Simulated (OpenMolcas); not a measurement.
# Os³⁺ among point charges: CASSCF and CASPT2 levels and susceptibility, part 2 of 2

How does a field of 5 point charges split the states of Os³⁺, and what χT follows?

OpenMolcas 26.06; ANO-RCC-VDZP, DKH2, active space 5 electrons in 5 orbitals (5d), orbitals: per spin and parity. Surroundings: 5 point charges of -1 e arranged as a square pyramid (C4v), 1.99 Å from the ion, with the axial distance 2.010 Å. The steps go on from the part before.

## 7. CASPT2: IPEA 0.25, imaginary shift 0.1 (closed shells correlated: 4f 5s 5p)

The input, a.inp:

```
>>> COPY JOB001 $Project.JobIph
&CASPT2
Multistate=1 1
Frozen=23
IPEA=0.25
Imaginary=0.1
MaxIter=60
WThr=0.0 0.3 0.05
PrWF=0.5
NoMix
>>> COPY JOB002 $Project.JobIph
&CASPT2
Multistate=24 1 2 3 4 5 6 7 8 9 10 11 12 13 14 15 16 17 18 19 20 21 22
23 24
NoMult
Frozen=23
IPEA=0.25
Imaginary=0.1
MaxIter=60
WThr=0.0 0.3 0.05
PrWF=0.5
NoMix
>>> COPY JOB003 $Project.JobIph
&CASPT2
Multistate=75 1 2 3 4 5 6 7 8 9 10 11 12 13 14 15 16 17 18 19 20 21 22
23 24 25 26 27 28 29 30 31 32 33 34 35 36 37 38 39 40 41 42 43 44 45 46
47 48 49 50 51 52 53 54 55 56 57 58 59 60 61 62 63 64 65 66 67 68 69 70
71 72 73 74 75
NoMult
Frozen=23
IPEA=0.25
Imaginary=0.1
MaxIter=60
WThr=0.0 0.3 0.05
PrWF=0.5
NoMix
```

Standard output:

```text
Orbital specifications:
      -----------------------

      Symmetry species                           1
                                                 a
      Frozen orbitals                           23
      Inactive orbitals                         11
      Active orbitals                            5
      Secondary orbitals                        29
      Deleted orbitals                           0
      Number of basis functions                 68
Type of calculation                        SS-CASPT2
      Fock operator                              state-specific
      IPEA shift                                 0.25
      Real shift                                 0.00
      Imaginary shift                            0.10
      The input orbitals will be transformed to quasi-canonical
Reference energy:      -17239.8262111919
      E2 (Non-variational):      -0.7071272783
      Shift correction:          -0.0001160994
      E2 (Variational):          -0.7072433777
      Total energy:          -17240.5334545696
      Residual norm:              0.0000001572
      Reference weight:           0.93094
      Contributions to the CASPT2 correlation energy
      Active & Virtual Only:         -0.0368981113
      One Inactive Excited:          -0.1745232821
      Two Inactive Excited:          -0.4957058850
::    CASPT2 Root  1     Total energy: -17240.53345457
Orbital specifications:
      -----------------------

      Symmetry species                           1
                                                 a
      Frozen orbitals                           23
      Inactive orbitals                         11
      Active orbitals                            5
      Secondary orbitals                        29
      Deleted orbitals                           0
      Number of basis functions                 68
Type of calculation                        SS-CASPT2
      Fock operator                              state-specific
      IPEA shift                                 0.25
      Real shift                                 0.00
      Imaginary shift                            0.10
      The input orbitals will be transformed to quasi-canonical
Reference energy:      -17239.7402846237
      E2 (Non-variational):      -0.7126287295
      Shift correction:          -0.0001493871
      E2 (Variational):          -0.7127781167
      Total energy:          -17240.4530627404
      Residual norm:              0.0000002036
      Reference weight:           0.92851
      Contributions to the CASPT2 correlation energy
      Active & Virtual Only:         -0.0427799530
      One Inactive Excited:          -0.1705408479
      Two Inactive Excited:          -0.4993079287
Reference energy:      -17239.7389485571
      E2 (Non-variational):      -0.7144980937
      Shift correction:          -0.0001537016
      E2 (Variational):          -0.7146517953
      Total energy:          -17240.4536003524
      Residual norm:              0.0000003066
      Reference weight:           0.92787
      Contributions to the CASPT2 correlation energy
      Active & Virtual Only:         -0.0439571201
      One Inactive Excited:          -0.1711871173
      Two Inactive Excited:          -0.4993538563
::    CASPT2 Root  1     Total energy: -17240.45306274
::    CASPT2 Root  2     Total energy: -17240.45360035
::    CASPT2 Root  3     Total energy: -17240.45360037
::    CASPT2 Root  4     Total energy: -17240.44212246
::    CASPT2 Root  5     Total energy: -17240.43150949
::    CASPT2 Root  6     Total energy: -17240.43019672
::    CASPT2 Root  7     Total energy: -17240.43019673
::    CASPT2 Root  8     Total energy: -17240.42922876
::    CASPT2 Root  9     Total energy: -17240.42812463
::    CASPT2 Root 10     Total energy: -17240.42762861
::    CASPT2 Root 11     Total energy: -17240.42762860
::    CASPT2 Root 12     Total energy: -17240.41551309
::    CASPT2 Root 13     Total energy: -17240.41492384
::    CASPT2 Root 14     Total energy: -17240.40380916
::    CASPT2 Root 15     Total energy: -17240.39959025
::    CASPT2 Root 16     Total energy: -17240.39959023
::    CASPT2 Root 17     Total energy: -17240.39270549
::    CASPT2 Root 18     Total energy: -17240.35894240
::    CASPT2 Root 19     Total energy: -17240.35847644
::    CASPT2 Root 20     Total energy: -17240.35847643
::    CASPT2 Root 21     Total energy: -17240.35833713
::    CASPT2 Root 22     Total energy: -17240.32967128
::    CASPT2 Root 23     Total energy: -17240.32967256
::    CASPT2 Root 24     Total energy: -17240.32583962
Orbital specifications:
      -----------------------

      Symmetry species                           1
                                                 a
      Frozen orbitals                           23
      Inactive orbitals                         11
      Active orbitals                            5
      Secondary orbitals                        29
      Deleted orbitals                           0
      Number of basis functions                 68
Type of calculation                        SS-CASPT2
      Fock operator                              state-specific
      IPEA shift                                 0.25
      Real shift                                 0.00
      Imaginary shift                            0.10
      The input orbitals will be transformed to quasi-canonical
Reference energy:      -17239.6969460253
      E2 (Non-variational):      -0.7122852103
      Shift correction:          -0.0001278097
      E2 (Variational):          -0.7124130200
      Total energy:          -17240.4093590453
      Residual norm:              0.0000000677
      Reference weight:           0.92944
      Contributions to the CASPT2 correlation energy
      Active & Virtual Only:         -0.0441041661
      One Inactive Excited:          -0.1689212765
      Two Inactive Excited:          -0.4992597677
Reference energy:      -17239.6899499665
      E2 (Non-variational):      -0.7134213011
      Shift correction:          -0.0001297078
      E2 (Variational):          -0.7135510089
      Total energy:          -17240.4035009753
      Residual norm:              0.0000001150
      Reference weight:           0.92896
      Contributions to the CASPT2 correlation energy
      Active & Virtual Only:         -0.0428509630
      One Inactive Excited:          -0.1728082953
      Two Inactive Excited:          -0.4977620428
::    CASPT2 Root  1     Total energy: -17240.40935905
::    CASPT2 Root  2     Total energy: -17240.40350098
::    CASPT2 Root  3     Total energy: -17240.40350097
::    CASPT2 Root  4     Total energy: -17240.39827753
::    CASPT2 Root  5     Total energy: -17240.39731731
::    CASPT2 Root  6     Total energy: -17240.39665273
::    CASPT2 Root  7     Total energy: -17240.39506236
::    CASPT2 Root  8     Total energy: -17240.39506235
::    CASPT2 Root  9     Total energy: -17240.39386613
::    CASPT2 Root 10     Total energy: -17240.39435098
::    CASPT2 Root 11     Total energy: -17240.39435097
::    CASPT2 Root 12     Total energy: -17240.38371501
::    CASPT2 Root 13     Total energy: -17240.38380633
::    CASPT2 Root 14     Total energy: -17240.38313326
::    CASPT2 Root 15     Total energy: -17240.38313326
::    CASPT2 Root 16     Total energy: -17240.38075252
::    CASPT2 Root 17     Total energy: -17240.38045837
::    CASPT2 Root 18     Total energy: -17240.37668962
::    CASPT2 Root 19     Total energy: -17240.37884177
::    CASPT2 Root 20     Total energy: -17240.37884178
::    CASPT2 Root 21     Total energy: -17240.37910250
::    CASPT2 Root 22     Total energy: -17240.36994855
::    CASPT2 Root 23     Total energy: -17240.36994855
::    CASPT2 Root 24     Total energy: -17240.37107172
::    CASPT2 Root 25     Total energy: -17240.37154061
::    CASPT2 Root 26     Total energy: -17240.36362733
::    CASPT2 Root 27     Total energy: -17240.36362733
::    CASPT2 Root 28     Total energy: -17240.35963705
::    CASPT2 Root 29     Total energy: -17240.35860185
::    CASPT2 Root 30     Total energy: -17240.35626873
```

This run took 38 s in all on 1 thread of Intel Xeon Platinum 8488C (Sapphire Rapids), shared host.

SS-CASPT2: lowest energy less the reference's lowest, -0.7072 hartree; reference weights 0.915 to 0.931.

Spin-free states:

| state | degeneracy | E (cm-1) | free-ion L (%) |
| --- | --- | --- | --- |
| sextet | 1 | 0 | S (100) |
| quartet | 2 | 17526 | G (59) |
| quartet | 1 | 17644 | G (67) |
| quartet | 1 | 20045 | G (78) |
| quartet | 1 | 22374 | G (99) |
| quartet | 2 | 22662 | G (83) |
| quartet | 1 | 22875 | G (98) |
| quartet | 1 | 23117 | G (87) |
| quartet | 2 | 23226 | D (52) |
| quartet | 1 | 25885 | D (86) |
| quartet | 1 | 26014 | D (74) |
| doublet | 1 | 27236 | I (39) |
| quartet | 1 | 28454 | D (93) |
| doublet | 2 | 28522 | I (60) |
| quartet | 2 | 29380 | P (63) |
| doublet | 1 | 29668 | I (73) |
| doublet | 1 | 29879 | I (66) |
| doublet | 1 | 30025 | I (71) |
| doublet | 2 | 30374 | I (63) |
| doublet | 2 | 30530 | I (40) |
| doublet | 1 | 30636 | I (72) |
| quartet | 1 | 30891 | P (68) |
| doublet | 1 | 32844 | I (85) |
| doublet | 1 | 32864 | I (82) |

With spin-orbit coupling:

```tsv
E (cm-1)	Degeneracy	2S+1	g
0	2	6	1.94 5.78 5.78
160	2	6	1.12 1.12 5.53
550	2	6	1.14 1.14 9.47
14000	2	4	1.40 2.46 2.46
14020	2	4	2.12 3.76 3.76
16710	2	4	0.46 3.88 3.88
17520	2	4	0.39 0.39 1.76
18250	2	4	0.67 0.67 1.85
19490	2	4	2.12 2.12 3.25
19700	2	4	0.05 2.14 2.14
19990	2	4	0.23 1.94 1.94
20970	2	4	0.09 0.97 0.97
21670	2	4	1.90 4.65 4.65
21800	2	4	0.40 4.29 4.29
22240	2	4	0.90 2.65 2.65
22390	2	4	1.17 5.50 5.50
22560	2	4	2.01 2.01 5.50
23210	2	4	2.09 2.09 2.16
23360	2	4	0.19 0.19 3.10
23730	2	4	0.25 0.25 1.39
24040	2	4	1.67 2.76 2.76
24440	2	4	2.26 2.94 2.94
24620	2	4	2.33 2.33 2.57
24650	2	4	1.50 3.37 3.37
```

Powder χT (cm³ K/mol): 2.24 at 2 K, 2.29 at 5 K, 2.36 at 10 K, 2.52 at 20 K, 2.96 at 50 K, 3.43 at 100 K, 3.65 at 150 K, 3.76 at 200 K, 3.84 at 250 K, 3.89 at 300 K.

## 8. The methods side by side

A. CASSCF
B. SS-CASPT2, IPEA 0.25, imaginary shift 0.1 (closed shells correlated: 4f 5s 5p)

| method | ground state | first gap with spin-orbit (cm-1) | χT at 300 K |
| --- | --- | --- | --- |
| A | sextet | 165.0 | 3.95 |
| B | sextet | 164.7 | 3.89 |

## 9. Outcome

This closing draws on all 2 parts.

| quantity | value |
| --- | --- |
| method | SS-CASPT2, IPEA 0.25, imaginary shift 0.1 (closed shells correlated: 4f 5s 5p) |
| spin-free ground state | sextet, 1-fold in its orbital part |
| lowest level | 2-fold, g = 1.94, 5.78, 5.78 |
| next level | 164.7 cm⁻¹ |
| χT at 300 K | 3.89 cm³ K/mol |
| effective moment at 300 K | 5.58 μB |

Cost by method:

| method | time of its own steps | time with the reference |
| --- | --- | --- |
| A. CASSCF | 38 s | 38 s |
| B. SS-CASPT2, IPEA 0.25, imaginary shift 0.1, +4f 5s 5p | 38 s | 76 s |

Times are of one thread on a shared host.

The spin-free ground state (sextet) comes to 100 % from free-ion S terms and keeps the highest spin of the shell. χT at 300 K is 3.89, against 4.39 cm³ K/mol for the spin alone, so spin-orbit coupling lowers it. An active space of the d shell alone favours high spin; real ions in strong fields can be low spin. The field of point charges can differ much from that of real complexes. With metal d orbitals alone active, the gaps between spin states are rough; where two lie within a few thousand cm-1, their order is open. This is an electrostatic model: the charges have no orbitals.
